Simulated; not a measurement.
# CH₄Ge (triplet): correlated methods under varied settings at a displaced geometry (v2)

Aim: run CH₄Ge (triplet) at one geometry under a spread of methods and options, and see what each costs and gives.

Computed with an electronic-structure code, Gaussian basis. Level: the settings change from run to run.

21 further runs of the same task are left out: 5 that didn't finish, 16 set aside as unsound or not needed.

### Step 1. The geometry

The geometry is a PBE0/def2-TZVP stationary point (not a proven minimum) with its atoms shifted at random (size 0.100 Å). No spin-orbit coupling is included. The filled d shell of Ge may be among the frozen orbitals whatever the setting's name suggests; the logs give the count.

6 atoms, charge 0, spin multiplicity 3.

Atoms are counted from 1 here; the program's logs count them from 0.

Bond lengths: Ge1–C2 1.969 Å, Ge1–H3 1.532 Å, C2–H4 1.178 Å, C2–H5 1.124 Å, C2–H6 0.926 Å. Angles: C2–Ge1–H3 119.6°, Ge1–C2–H4 105.9°, Ge1–C2–H5 109.3°, Ge1–C2–H6 122.1°, H4–C2–H5 95.8°, H4–C2–H6 113.2°, H5–C2–H6 107.4°.

### Step 2. CCSD on ROHF/STO-3G

in.yaml reads:

```yaml
crystal:
  periodic: [false, false, false]
  atoms:
    - {symbol: Ge, position_ang: [0.024333, -0.031860, 0.336446]}
    - {symbol: C, position_ang: [-0.140541, 0.086469, -1.621637]}
    - {symbol: H, position_ang: [-0.063921, 1.242560, 1.182640]}
    - {symbol: H, position_ang: [0.019188, -1.008827, -2.025546]}
    - {symbol: H, position_ang: [0.810697, 0.505851, -2.049704]}
    - {symbol: H, position_ang: [-0.844909, 0.526115, -2.030737]}
basis:
  gaussian: {orbitals: STO-3G, fitting: {mean_field: def2-universal-jkfit}}
magnetization: {spin_polarized: false, initial_magnetization: 2}
correlation: {method: ccsd, electrons: outside_noble_gas}
```

Launch:

```console
$ dft run in.yaml --threads 1 --pin off --events-out ev --progress --plain --max-ram 2393MiB
```

Output:

```text
Functional definition: HF
  name "HF"
  cite "Fock, Z. Phys. 61, 126 (1930) doi:10.1007/BF01340294"
  parent pbe
  exchange = exact_x
  correlation = 0
413 factors; integrals over basis functions are off by at most 1.6e-2 eV
mean field evaluation 1: about -56908.0941 eV, gradient 8.3e0 eV
mean field evaluation 2: about -56908.7469 eV, gradient 3.0e0 eV
mean field evaluation 4: about -56908.8093 eV, gradient 1.0e-1 eV
mean field evaluation 8: about -56908.7466 eV, gradient 3.0e0 eV
mean field -56908.80944077 eV, -2091.3601727719 hartree, gradient 1.9e-6 eV, S^2 2.000000; 0 other end points of the search recorded, 0 dependent functions left out
mean field evaluation 16: about -56908.8309 eV, gradient 1.8e-3 eV
15 core orbitals not correlated, not the lowest: weight in the atoms' cores, before any rotation towards them, 0.793 or more for the frozen orbitals, at most 0.253 for the correlated occupied ones
reference -56908.80944077 eV, -2091.3601727719 hartree; 7, 5 occupied and 5, 7 virtual orbitals, 413 factors
second order -1.98701301 eV of doubles, -0.00685712 eV of singles
cycle   1  -2.49403656 eV  change   -5.0e-1 eV  update   5.6e-2
cycle   2  -2.76904989 eV  change   -2.8e-1 eV  update   2.4e-2
cycle   3  -2.77967100 eV  change   -1.1e-2 eV  update   4.5e-3
cycle   4  -2.78127204 eV  change   -1.6e-3 eV  update   1.4e-3
cycle   5  -2.78120211 eV  change    7.0e-5 eV  update   4.3e-4
cycle   6  -2.78118609 eV  change    1.6e-5 eV  update   1.9e-4
cycle   7  -2.78125066 eV  change   -6.5e-5 eV  update   5.5e-5
cycle   8  -2.78124684 eV  change    3.8e-6 eV  update   1.9e-5
cycle   9  -2.78124160 eV  change    5.2e-6 eV  update   7.0e-6
Total energy: -56911.59068238 eV, -2091.4623815157 hartree
```

Run time: 0.33 s. Hardware: 1 thread of Arm Neoverse V1, shared host.

From the report: correlation -2.7812 eV; T1 0.008; largest double amplitude 0.06.

### Step 3. CCSD on ROHF/cc-pVDZ

in.yaml: that of step 2 with these lines changed.

```diff
@@ -10,4 +10,4 @@
 basis:
-  gaussian: {orbitals: STO-3G, fitting: {mean_field: def2-universal-jkfit}}
+  gaussian: {orbitals: cc-pVDZ, point_charges: [{charge: 1.00, position_ang: [4.401, -0.076, 0.201]}]}
 magnetization: {spin_polarized: false, initial_magnetization: 2}
-correlation: {method: ccsd, electrons: outside_noble_gas}
+correlation: {method: ccsd, electrons: outside_noble_gas, diis_vectors: 12}
```

Launched as before.

Output (excerpt; [...] marks lines left out):

```text
Functional definition: HF
  name "HF"
  cite "Fock, Z. Phys. 61, 126 (1930) doi:10.1007/BF01340294"
  parent pbe
[...]
630 factors; integrals over basis functions are off by at most 1.1e-3 eV
[...]
mean field -57563.99722247 eV, -2115.4378796472 hartree, gradient 1.5e-6 eV, S^2 2.000000; 0 other end points of the search recorded, 0 dependent functions left out
15 core orbitals not correlated: weight in the atoms' cores, before any rotation towards them, 0.999 or more for the frozen orbitals, at most 0.000 for the correlated occupied ones
reference -57563.99722247 eV, -2115.4378796472 hartree; 7, 5 occupied and 39, 41 virtual orbitals, 630 factors
second order -5.79458378 eV of doubles, -0.02925034 eV of singles
cycle   1  -6.45649507 eV  change   -6.3e-1 eV  update   6.1e-2
[...]
cycle  10  -6.72124562 eV  change   -2.3e-6 eV  update   1.0e-5
Total energy: -57570.71846810 eV, -2115.6848808680 hartree
```

It took 2.3 s on 1 thread of Arm Neoverse V1, shared host.

From the report: correlation -6.7212 eV; T1 0.015; largest double amplitude 0.03.

### Step 4. NEVPT2(6,4)/STO-3G

in.yaml: that of step 3 with these lines changed.

```diff
@@ -10,4 +10,4 @@
 basis:
-  gaussian: {orbitals: cc-pVDZ, point_charges: [{charge: 1.00, position_ang: [4.401, -0.076, 0.201]}]}
+  gaussian: {orbitals: STO-3G}
 magnetization: {spin_polarized: false, initial_magnetization: 2}
-correlation: {method: ccsd, electrons: outside_noble_gas, diis_vectors: 12}
+correlation: {method: sc_nevpt2, electrons: outside_noble_gas, active_space: {window: {electrons: 6, orbitals: 4}}}
```

Same command.

Output:

```text
Functional definition: HF
  name "HF"
  cite "Fock, Z. Phys. 61, 126 (1930) doi:10.1007/BF01340294"
  parent pbe
  exchange = exact_x
  correlation = 0
297 factors; integrals over basis functions are off by at most 3.8e-5 eV
mean field evaluation 1: about -56908.0317 eV, gradient 8.4e0 eV
mean field evaluation 2: about -56908.0767 eV, gradient 8.3e0 eV
mean field evaluation 4: about -56908.7881 eV, gradient 7.5e-1 eV
mean field evaluation 8: about -56908.7916 eV, gradient 1.1e-6 eV
mean field -56908.79158295 eV, -2091.3595165089 hartree, gradient 8.2e-6 eV, S^2 2.000000; 0 other end points of the search recorded, 0 dependent functions left out
reference -56908.79158295 eV, -2091.3595165089 hartree; 22, 20 occupied and 5, 7 virtual orbitals, 297 factors
state -56908.79226039 eV, -2091.3595414045 hartree
state -56908.79226039 eV, -2091.3595414045 hartree; corrected -56910.67980483 eV, -2091.4289073831 hartree
WARN: 2 active orbitals are nearly empty or full. The corrections depend on them more than the energy does, and are more stable in an active space without them
Total energy: -56910.67980483 eV, -2091.4289073831 hartree
```

Run time: 0.36 s. Hardware: 1 thread of Arm Neoverse V1, shared host.

From the report: 16 determinants; active occupations 2.00, 2.00, 1.00, 1.00. The report marks this result as in doubt.

### Step 5. CASCI(6,4)/STO-3G

in.yaml: that of step 4 with these lines changed.

```diff
@@ -12,2 +12,3 @@
 magnetization: {spin_polarized: false, initial_magnetization: 2}
-correlation: {method: sc_nevpt2, electrons: outside_noble_gas, active_space: {window: {electrons: 6, orbitals: 4}}}
+correlation: {active_space: {window: {electrons: 6, orbitals: 4}, fixed_orbitals: true}}
+output: {forces: true}
```

The command is unchanged.

Output (excerpt; [...] marks lines left out):

```text
Functional definition: HF
  name "HF"
  cite "Fock, Z. Phys. 61, 126 (1930) doi:10.1007/BF01340294"
  parent pbe
[...]
297 factors; integrals over basis functions are off by at most 3.8e-5 eV
[...]
mean field -56908.79158295 eV, -2091.3595165089 hartree, gradient 8.2e-6 eV, S^2 2.000000; 0 other end points of the search recorded, 0 dependent functions left out
reference -56908.79158295 eV, -2091.3595165089 hartree; 22, 20 occupied and 5, 7 virtual orbitals, 297 factors
state -56908.79170865 eV, -2091.3595211284 hartree
[...]
Total energy: -56908.79170865 eV, -2091.3595211284 hartree
Atom 0 at     0.024333    -0.031860     0.336446 Å, force    -0.611282     1.972149    -0.130414 eV/Å
Atom 1 at    -0.140541     0.086469    -1.621637 Å, force    12.539778    -8.419358     3.907143 eV/Å
Atom 2 at    -0.063921     1.242560     1.182640 Å, force     0.128118    -1.731019    -1.278490 eV/Å
Atom 3 at     0.019188    -1.008827    -2.025546 Å, force    -1.617737     3.083277     1.138140 eV/Å
Atom 4 at     0.810697     0.505851    -2.049704 Å, force    -1.498612     0.203556     0.900603 eV/Å
Atom 5 at    -0.844909     0.526115    -2.030737 Å, force    -8.940265     4.891395    -4.536982 eV/Å
Dipole moment:     0.043464    -0.136957     0.079258 e Å
```

Wall time 0.33 s (1 thread of Arm Neoverse V1, shared host).

From the report: 16 determinants; active occupations 2.00, 2.00, 1.00, 1.00.

### Step 6. HF/cc-pVDZ

in.yaml: that of step 5 with these lines changed.

```diff
@@ -10,5 +10,5 @@
 basis:
-  gaussian: {orbitals: STO-3G}
-magnetization: {spin_polarized: false, initial_magnetization: 2}
-correlation: {active_space: {window: {electrons: 6, orbitals: 4}, fixed_orbitals: true}}
-output: {forces: true}
+  gaussian: {orbitals: cc-pVDZ}
+magnetization: {spin_polarized: true, initial_magnetization: 2}
+hamiltonian: {xc: hf}
+output: {forces: true, orbitals: {seedname: orbitals}}
```

Same command.

Output (excerpt; [...] marks lines left out):

```text
Functional definition: HF
  name "HF"
  cite "Fock, Z. Phys. 61, 126 (1930) doi:10.1007/BF01340294"
  parent pbe
[...]
630 factors; integrals over basis functions are off by at most 1.1e-3 eV
[...]
mean field -57563.91116822 eV, -2115.4347172115 hartree, gradient 2.5e-5 eV, S^2 2.004805; 0 other end points of the search recorded, 0 dependent functions left out
[...]
reference -57563.91116822 eV, -2115.4347172115 hartree; 22, 20 occupied and 39, 41 virtual orbitals, 630 factors
Total energy: -57563.91116822 eV, -2115.4347172115 hartree
Atom 0 at     0.024333    -0.031860     0.336446 Å, force    -0.299389     0.164986    -0.075186 eV/Å
Atom 1 at    -0.140541     0.086469    -1.621637 Å, force     9.978137    -6.740265     2.303200 eV/Å
Atom 2 at    -0.063921     1.242560     1.182640 Å, force     0.038075     0.037950     0.079646 eV/Å
Atom 3 at     0.019188    -1.008827    -2.025546 Å, force    -1.075427     2.018308     0.853664 eV/Å
Atom 4 at     0.810697     0.505851    -2.049704 Å, force    -0.767550     0.183809     0.693328 eV/Å
Atom 5 at    -0.844909     0.526115    -2.030737 Å, force    -7.873846     4.335212    -3.854651 eV/Å
Dipole moment:     0.023685    -0.029543    -0.160629 e Å
```

Run time: 1.3 s. Hardware: 1 thread of Arm Neoverse V1, shared host.

From the report: ⟨S²⟩ of the determinant 2.005 (pure triplet: 2.00).

### Step 7. BCCD(T) on ROHF/def2-SVP

in.yaml: that of step 6 with these lines changed.

```diff
@@ -10,5 +10,5 @@
 basis:
-  gaussian: {orbitals: cc-pVDZ}
-magnetization: {spin_polarized: true, initial_magnetization: 2}
-hamiltonian: {xc: hf}
-output: {forces: true, orbitals: {seedname: orbitals}}
+  gaussian: {orbitals: def2-SVP}
+magnetization: {spin_polarized: false, initial_magnetization: 2}
+correlation: {method: bccd_t, electrons: outside_noble_gas}
+output: {forces: true}
```

Launched as before.

Output (excerpt; [...] marks lines left out):

```text
Functional definition: HF
  name "HF"
  cite "Fock, Z. Phys. 61, 126 (1930) doi:10.1007/BF01340294"
  parent pbe
[...]
669 factors; integrals over basis functions are off by at most 1.2e-3 eV
[...]
mean field -57556.74469416 eV, -2115.1713541475 hartree, gradient 1.1e-6 eV, S^2 2.000000; 0 other end points of the search recorded, 0 dependent functions left out
15 core orbitals not correlated: weight in the atoms' cores, before any rotation towards them, 0.999 or more for the frozen orbitals, at most 0.000 for the correlated occupied ones
reference -57556.74469416 eV, -2115.1713541475 hartree; 7, 5 occupied and 44, 46 virtual orbitals, 669 factors
second order -5.79204158 eV of doubles, -0.02925657 eV of singles
cycle   1  -6.44612137 eV  change   -6.2e-1 eV  update   6.1e-2
[...]
cycle  12  -6.69050997 eV  change    1.4e-6 eV  update   1.9e-6
perturbative correction -0.18890335 eV, -0.0069420700 hartree
[...]
Total energy: -57563.62410747 eV, -2115.4241679238 hartree
Atom 0 at     0.024333    -0.031860     0.336446 Å, force    -0.256130    -0.033175    -0.037705 eV/Å
Atom 1 at    -0.140541     0.086469    -1.621637 Å, force     9.765570    -6.676250     2.626606 eV/Å
Atom 2 at    -0.063921     1.242560     1.182640 Å, force     0.025952     0.217296     0.207166 eV/Å
Atom 3 at     0.019188    -1.008827    -2.025546 Å, force    -0.941447     1.705682     0.724068 eV/Å
Atom 4 at     0.810697     0.505851    -2.049704 Å, force    -0.457107     0.247787     0.526202 eV/Å
Atom 5 at    -0.844909     0.526115    -2.030737 Å, force    -8.136838     4.538660    -4.046338 eV/Å
Dipole moment:     0.022339    -0.003413    -0.167660 e Å
```

Run time: 12 s. Hardware: 1 thread of Arm Neoverse V1, shared host; peak memory 0.36 GiB.

From the report: correlation -6.8794 eV; largest double amplitude 0.04.

### Step 8. All runs side by side

Where basis and cores are those of an earlier UCCSDT(Q)/cc-pVDZ run (-57570.7916 eV), and the state is the same kind, the miss against it is given. † marks a result that the program doubts.

```
                                       level         correlated  functions  energy (eV)  from UCCSDT(Q) (meV)    time
                         CCSD on ROHF/STO-3G  outside noble gas         27  -56911.5907                        0.33 s
CCSD on ROHF/cc-pVDZ (beside a point charge)  outside noble gas         61  -57570.7185                         2.3 s
                        NEVPT2(6,4)/STO-3G †  outside noble gas         27  -56910.6798                        0.36 s
                           CASCI(6,4)/STO-3G                            27  -56908.7917                        0.33 s
                                  HF/cc-pVDZ                            61  -57563.9112                6880.4   1.3 s
                    BCCD(T) on ROHF/def2-SVP  outside noble gas         66  -57563.6241                          12 s
```

### Step 9. Results

| quantity | value |
| --- | --- |
| runs | 6 |
| quickest | CCSD on ROHF/STO-3G, 0.33 s |
| slowest | BCCD(T) on ROHF/def2-SVP, 12 s |

Total energies in different bases, with other cores or another treatment of relativity can't be set against each other. BCCD(T) on ROHF/def2-SVP took 38 times as long as CCSD on ROHF/STO-3G; the jobs differ in more than the method. Hartree-Fock, CASSCF and CASCI lack dynamic correlation by design.
